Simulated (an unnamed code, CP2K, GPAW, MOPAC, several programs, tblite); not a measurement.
# Y2CI2 from cheap methods to r2SCAN, part 2 of 2

Aim: run Y2CI2 through methods of unlike cost and see what each gets, and at what price.

Several programs; a static lattice, no spin polarisation. The steps go on from the part before.

**6. coarse PBE (low cutoff and mesh, the unnamed code)**

Input file input.yaml:

```yaml
crystal:
  lattice:
    - [3.8575382423, 0.0, 0.0]
    - [-1.9287691212, 3.3407261139, 0.0]
    - [0.0, 0.0, 10.4702418905]
  atoms:
    - { symbol: "Y", position: [0.3333333333, 0.6666666667, 0.1250769406] }
    - { symbol: "Y", position: [0.6666666667, 0.3333333333, 0.8749230594] }
    - { symbol: C, position: [0.0, 0.0, 0.0] }
    - { symbol: I, position: [0.3333333333, 0.6666666667, 0.6692415278] }
    - { symbol: I, position: [0.6666666667, 0.3333333333, 0.3307584722] }
kpoints:
  mp_grid: { grid: [6, 6, 2] }
  band_path:
    path:
      - [0.0, 0.0, 0.0]
      - [0.5, 0.0, 0.0]
      - [0.3333333333, 0.3333333333, 0.0]
      - [0.0, 0.0, 0.5]
      - [0.5, 0.0, 0.5]
      - [0.3333333333, 0.3333333333, 0.5]
      - [0.0, 0.5, 0.0]
    npoints: 1
hamiltonian:
  xc: pbe
scf:
  occupations: { method: fermi_dirac, width: 0.02 }
  n_extra_bands: 5
output:
  forces: true
  stress: true
  eigenvalues: true
basis:
  ecutwfc: 260
```

Command:

```console
$ dft run input.yaml --threads 2 --pin off --max-ram 3686MiB --backend cpu --events-out ev --progress --plain --runs-dir out
```

Standard output, shortened:

```text
Warning: basis.ecutwfc = 260 eV is below the records' recommended 420 eV, and the density's cutoff is lower with it unless basis.ecutrho_ratio is high enough to keep the records' density cutoff: compare with a run at a higher cutoff
Warning: RAYON_NUM_THREADS=2 ignored (pool sized by the plan → 2); use --threads N
scf.n_extra_bands = 5 over 30 filled bands (N_el = 60.0): the run solves 35 bands
[...]
Pseudopotentials: kind: paw
Pseudopotential: Y, paw, valence charge 11, recommended cutoff 420 eV (normal), Y.paw
Pseudopotential: C, paw, valence charge 4, recommended cutoff 420 eV (normal), C.paw
Pseudopotential: I, paw, valence charge 17, recommended cutoff 420 eV (normal), I.paw
Functional definition: PBE
[...]
Crystal: 5 atoms, lattice volume = 134.930 Å³
Basis set: ecut = 260 eV, 1251 PW (Γ), exchange–correlation on 48×48×120 points (8 copies of the dense FFT grid, shifted against one another)
Bands: 35, of which v1, the nominal top of the filled ones, is band 30 counted from 1 (29 counted from 0)
[...]
k-points: 14 of 72
[...]
SCF iter   1: F=—  HF=-22977.469445 eV  |F-HF|=—  |Δ(HF+E_count)|=         —  Δρ=7.62e-3  dr2=4.49e-2  ethr=1.77e-3  ⟨swp⟩=7.5  Hψ=2079  notcnv=0
[...]
SCF iter   7: F=-22977.457388 eV  HF=-22977.457388 eV  |F-HF|=2.03e-8  |Δ(HF+E_count)|=   3.25e-7  Δρ=3.49e-6  dr2=4.24e-8  ethr=1.67e-10  ⟨swp⟩=9.9  Hψ=2045  notcnv=0
[...]
NSCF: frozen V_eff on 7 k-points
SCF converged after 7 iterations
Free energy (F): -22977.457388 eV
[...]
E sigma→0 (E₀):  -22977.457388 eV
Entropy (-TS):   -0.000000 eV (-0.000 meV/atom)
Fermi energy:    8.956864 eV
[...]
--- Forces (eV/Å), atoms counted from 1 ---
  atom   1  Y     -0.00000000     0.00000000    -0.01033045
  atom   2  Y      0.00000000     0.00000000     0.01033045
  atom   3  C      0.00000000     0.00000000     0.00000000
  atom   4  I     -0.00000000     0.00000000     0.01410087
  atom   5  I      0.00000000    -0.00000000    -0.01410087
[...]
--- Stress (GPa, compression-positive) ---
        0.983650      -0.000000      -0.000000
       -0.000000       0.983650       0.000000
       -0.000000       0.000000       1.311430
  P = ⅓ Tr σ = 1.0929 GPa (10.929 kbar)
--- Band table (eV; the first three rows and the last of 14) ---
[...]
```

Wall time 1.8 s (2 threads of Arm Neoverse V1, shared host); peak memory 0.35 GiB.

Gap 0.45 eV; pressure 1.1 GPa.

Further single points at scaled volumes (the reference cell, shape and fractional coordinates held; logs not shown):

```tsv
volume (Å³/atom)	energy (meV/atom, from the lowest)
24.83	58.7
25.91	20.4
26.99	4.1
28.07	0.0
29.14	21.3
30.22	43.6
```

No fit is made from these points.

**7. PBE (plane waves, the unnamed code)**

Changes to input.yaml since step 6:

```diff
@@ -12,3 +12,3 @@
 kpoints:
-  mp_grid: { grid: [6, 6, 2] }
+  mp_grid: { grid: [12, 12, 4] }
   band_path:
@@ -26,3 +26,3 @@
 scf:
-  occupations: { method: fermi_dirac, width: 0.02 }
+  occupations: { method: fixed }
   n_extra_bands: 5
@@ -32,3 +32 @@
   eigenvalues: true
-basis:
-  ecutwfc: 260
```

Command:

```console
$ dft run input.yaml --threads 2 --pin off --max-ram 3686MiB --backend cpu --events-out ev --progress --plain --runs-dir out
```

Standard output, shortened:

```text
Warning: RAYON_NUM_THREADS=2 ignored (pool sized by the plan → 2); use --threads N
scf.n_extra_bands = 5 over 30 filled bands (N_el = 60.0): the run solves 35 bands
[...]
[... 5 set-up lines as earlier in the session ...]
[...]
Crystal: 5 atoms, lattice volume = 134.930 Å³
Basis set: ecut = 420 eV, 2639 PW (Γ), exchange–correlation on 54×54×144 points (8 copies of the dense FFT grid, shifted against one another)
Bands: 35, of which v1, the nominal top of the filled ones, is band 30 counted from 1 (29 counted from 0)
Symmetry: 12 space group operations
Space group: P-3m1 (ITA 164), of the structure as read, at distance tolerance 5.1e-5 Å
[...]
SCF iter   7: F=-22979.080593 eV  HF=-22979.080593 eV  |F-HF|=1.48e-8  |Δ(HF+E_count)|=   2.69e-7  Δρ=3.94e-6  dr2=2.23e-8  ethr=1.67e-10  ⟨swp⟩=14.4  Hψ=13241  notcnv=0
[...]
NSCF: frozen V_eff on 7 k-points
SCF converged after 7 iterations
Free energy (F): -22979.080593 eV
[...]
E sigma→0 (E₀):  -22979.080593 eV
Fermi energy:    8.721760 eV
[...]
--- Forces (eV/Å), atoms counted from 1 ---
  atom   1  Y     -0.00000000     0.00000000    -0.04797023
  atom   2  Y      0.00000000    -0.00000000     0.04797023
  atom   3  C      0.00000000    -0.00000000     0.00000000
  atom   4  I     -0.00000000     0.00000000     0.01087727
  atom   5  I      0.00000000    -0.00000000    -0.01087727
[...]
--- Stress (GPa, compression-positive) ---
        0.745467      -0.000000      -0.000000
        0.000000       0.745467       0.000000
       -0.000000      -0.000000       1.268722
  P = ⅓ Tr σ = 0.9199 GPa (9.199 kbar)
--- Band table (eV; the first three rows and the last of 69) ---
[...]
```

It took 12 s on 2 threads of Arm Neoverse V1, shared host; peak memory 0.54 GiB.

Gap 0.46 eV; pressure 0.9 GPa.

**8. r2SCAN (plane waves, the unnamed code)**

Changes to input.yaml since step 7:

```diff
@@ -24,3 +24,3 @@
 hamiltonian:
-  xc: pbe
+  xc: r2scan
 scf:
```

Command:

```console
$ dft run input.yaml --threads 2 --pin off --max-ram 3686MiB --backend cpu --events-out ev --progress --plain --runs-dir out
```

Standard output, shortened:

```text
Warning: RAYON_NUM_THREADS=2 ignored (pool sized by the plan → 2); use --threads N
scf.n_extra_bands = 5 over 30 filled bands (N_el = 60.0): the run solves 35 bands
[...]
[... 1 set-up line as earlier in the session ...]
Pseudopotential: Y, paw, valence charge 11, recommended cutoff 500 eV (meta_gga), Y.paw
Pseudopotential: C, paw, valence charge 4, recommended cutoff 500 eV (meta_gga), C.paw
Pseudopotential: I, paw, valence charge 17, recommended cutoff 500 eV (meta_gga), I.paw
Functional definition: r2SCAN
[...]
Crystal: 5 atoms, lattice volume = 134.930 Å³
Basis set: ecut = 500 eV, 3381 PW (Γ), exchange–correlation on 120×120×320 points (64 copies of the dense FFT grid, shifted against one another)
Bands: 35, of which v1, the nominal top of the filled ones, is band 30 counted from 1 (29 counted from 0)
[... 2 set-up lines as earlier in the session ...]
[...]
SCF iter   7: F=-23033.137743 eV  HF=-23033.137743 eV  |F-HF|=1.95e-8  |Δ(HF+E_count)|=   8.59e-7  Δρ=6.56e-6  dr2=7.85e-8  dr2_τ=3.96e-9  ethr=1.67e-10  ⟨swp⟩=12.7  Hψ=15348  notcnv=0
[...]
NSCF: frozen V_eff on 7 k-points
SCF converged after 7 iterations
Free energy (F): -23033.137743 eV
[...]
E sigma→0 (E₀):  -23033.137743 eV
Fermi energy:    8.549768 eV
[...]
--- Forces (eV/Å), atoms counted from 1 ---
  atom   1  Y     -0.00000000     0.00000000    -0.01162972
  atom   2  Y      0.00000000    -0.00000000     0.01162972
  atom   3  C     -0.00000000    -0.00000000     0.00000000
  atom   4  I     -0.00000000     0.00000000     0.01368642
  atom   5  I      0.00000000    -0.00000000    -0.01368642
[...]
--- Stress (GPa, compression-positive) ---
        0.877585       0.000000      -0.000000
       -0.000000       0.877585       0.000000
       -0.000000       0.000000       0.880663
  P = ⅓ Tr σ = 0.8786 GPa (8.786 kbar)
--- Band table (eV; the first three rows and the last of 69) ---
[...]
```

Run time: 25 s. Hardware: 2 threads of Arm Neoverse V1, shared host; peak memory 0.87 GiB.

Gap 0.79 eV; pressure 0.9 GPa.

**9. GFN2-xTB (tblite): no result**

Input file run.py:

```python
import json
from ase import Atoms
from ase.build import make_supercell
from ase.units import Bohr, GPa, Hartree
from tblite.interface import Calculator

atoms = Atoms(['Y', 'Y', 'C', 'I', 'I'],
              cell=[[3.85753824, 0.0, 0.0], [-1.92876912, 3.34072611, 0.0], [0.0, 0.0, 10.47024189]],
              scaled_positions=[[0.333333333, 0.666666667, 0.125076941], [0.666666667, 0.333333333, 0.874923059], [0.0, 0.0, 0.0], [0.333333333, 0.666666667, 0.669241528], [0.666666667, 0.333333333, 0.330758472]],
              pbc=True)
cluster = make_supercell(atoms, [[3, 0, 0], [0, 3, 0], [0, 0, 1]])
calc = Calculator('GFN2-xTB', cluster.numbers, cluster.positions / Bohr, lattice=cluster.cell[:] / Bohr, periodic=cluster.pbc)
calc.set('temperature', 0.02 / Hartree)
calc.set('max-iter', 150)
res = calc.singlepoint()
levels = res.get('orbital-energies') * Hartree
nv = round(res.get('orbital-occupations').sum() / 2)
cells = len(cluster) // len(atoms)
out = {'energy_per_cell': res.get('energy') * Hartree / cells, 'homo': levels[nv - 1], 'lumo': levels[nv],
       'stress': (-res.get('virial') * Hartree / cluster.get_volume() / GPa).tolist(), 'charges': res.get('charges')[:len(atoms)].tolist(), 'electrons': 2 * nv / cells}
json.dump(out, open('results.json', 'w'))
for key, value in out.items():
    print(key, value)
```

Command:

```console
$ python run.py
```

Standard output:

```text
[... start of the log left out ...]
    123     -109.5677668311  -1.2572039E-01   1.7962600E-01
    124     -109.5920884472  -2.4321616E-02   1.7806575E-01
    125     -110.0449887422  -4.5290030E-01   1.5133678E-01
    126     -110.3064183614  -2.6142962E-01   1.3490087E-01
    127     -110.4977405189  -1.9132216E-01   1.2315089E-01
    128     -110.6164214222  -1.1868090E-01   1.1594997E-01
    129     -110.6587252329  -4.2303811E-02   1.1244438E-01
    130     -110.6847659357  -2.6040703E-02   1.1009609E-01
    131     -110.8165096519  -1.3174372E-01   9.8099632E-02
    132     -110.9468308572  -1.3032121E-01   8.4365522E-02
    133     -110.9312636297   1.5567228E-02   8.6874128E-02
    134     -111.0164618969  -8.5198267E-02   7.5987575E-02
    135     -111.0362671749  -1.9805278E-02   7.3760517E-02
    136     -111.0681987271  -3.1931552E-02   6.8181764E-02
    137     -111.0854830709  -1.7284344E-02   6.6265328E-02
    138     -111.0799536717   5.5293992E-03   7.0114930E-02
    139     -111.0792072336   7.4643812E-04   7.0155264E-02
    140     -111.0732032099   6.0040237E-03   7.1964725E-02
    141     -111.0736377501  -4.3454013E-04   7.3902188E-02
    142     -111.1418515665  -6.8213816E-02   5.9547484E-02
    143     -111.1558710591  -1.4019493E-02   5.5677537E-02
    144     -111.1545053040   1.3657551E-03   5.6006862E-02
    145     -111.1544906533   1.4650690E-05   5.6016516E-02
    146     -111.1548928723  -4.0221899E-04   5.5278320E-02
    147     -111.1614383778  -6.5455056E-03   5.4316906E-02
    148     -111.1649798309  -3.5414531E-03   5.2122648E-02
    149     -111.1791470898  -1.4167259E-02   4.6725694E-02
    150     -111.1789547751   1.9231473E-04   4.6780864E-02
------------------------------------------------------------

tblite.exceptions.TBLiteRuntimeError: SCF not converged in 150 cycles
```

The run did not converge.

**10. Cost against accuracy**

Run the same way but not shown above: PM7, GLLB-SC.

Gap and time are those of the single point on the reference cell; the volume comes from each method's relaxation, or else from its energy curve; the modulus is at fixed shape. Times are rough (shared host). GLLB-SC's gap includes its derivative discontinuity.

```tsv
method	kind	gap (eV)	volume (Å³/atom)	B₀ (GPa)	atoms computed	CPU time
PM6	semi-empirical	5.23	–	–	45	–
PM7	semi-empirical	9.25	–	–	45	–
GFN1-xTB (tblite)	tight binding	0.65	29.92	33	45	–
PBE/DZVP	small basis	0.42	27.39	65	5	–
PBE/SZV	small basis	0.00	26.58	74	5	–
coarse PBE	low cutoff and mesh	0.45	–	–	5	3.4 s
GLLB-SC	model potential	1.36	–	–	5	–
PBE	plane waves	0.46	–	–	5	23 s
r2SCAN	plane waves	0.79	–	–	5	50 s
```

**11. What came out**

The summary covers parts 1 to 2.

| quantity | value |
| --- | --- |
| r2SCAN | gap 0.79 eV |
| gap: nearest and farthest of the other methods | GFN1-xTB (tblite) (-0.14 eV), PM7 (+8.46 eV) |

For the gap, of the 7 methods compared (full PBE left aside), GFN1-xTB (tblite) comes nearest to r2SCAN and PM7 is farthest. A minimal basis or a coarse cutoff and mesh shifts results by its own error, so closeness to r2SCAN can be chance. Cluster runs see only the k-points that fold onto the zone centre, so their gaps can miss the band edges. GLLB-SC is compared with its derivative discontinuity added. No r2SCAN modulus is at hand, so moduli aren't ranked. Overlaps count as a gap of zero in the misses; they are PBE/SZV -0.20 eV. PBE/SZV disagrees with r2SCAN even on whether there is a gap. r2SCAN is a yardstick, not the truth: it usually gives gaps below the measured ones. Spin-orbit coupling is left out throughout.
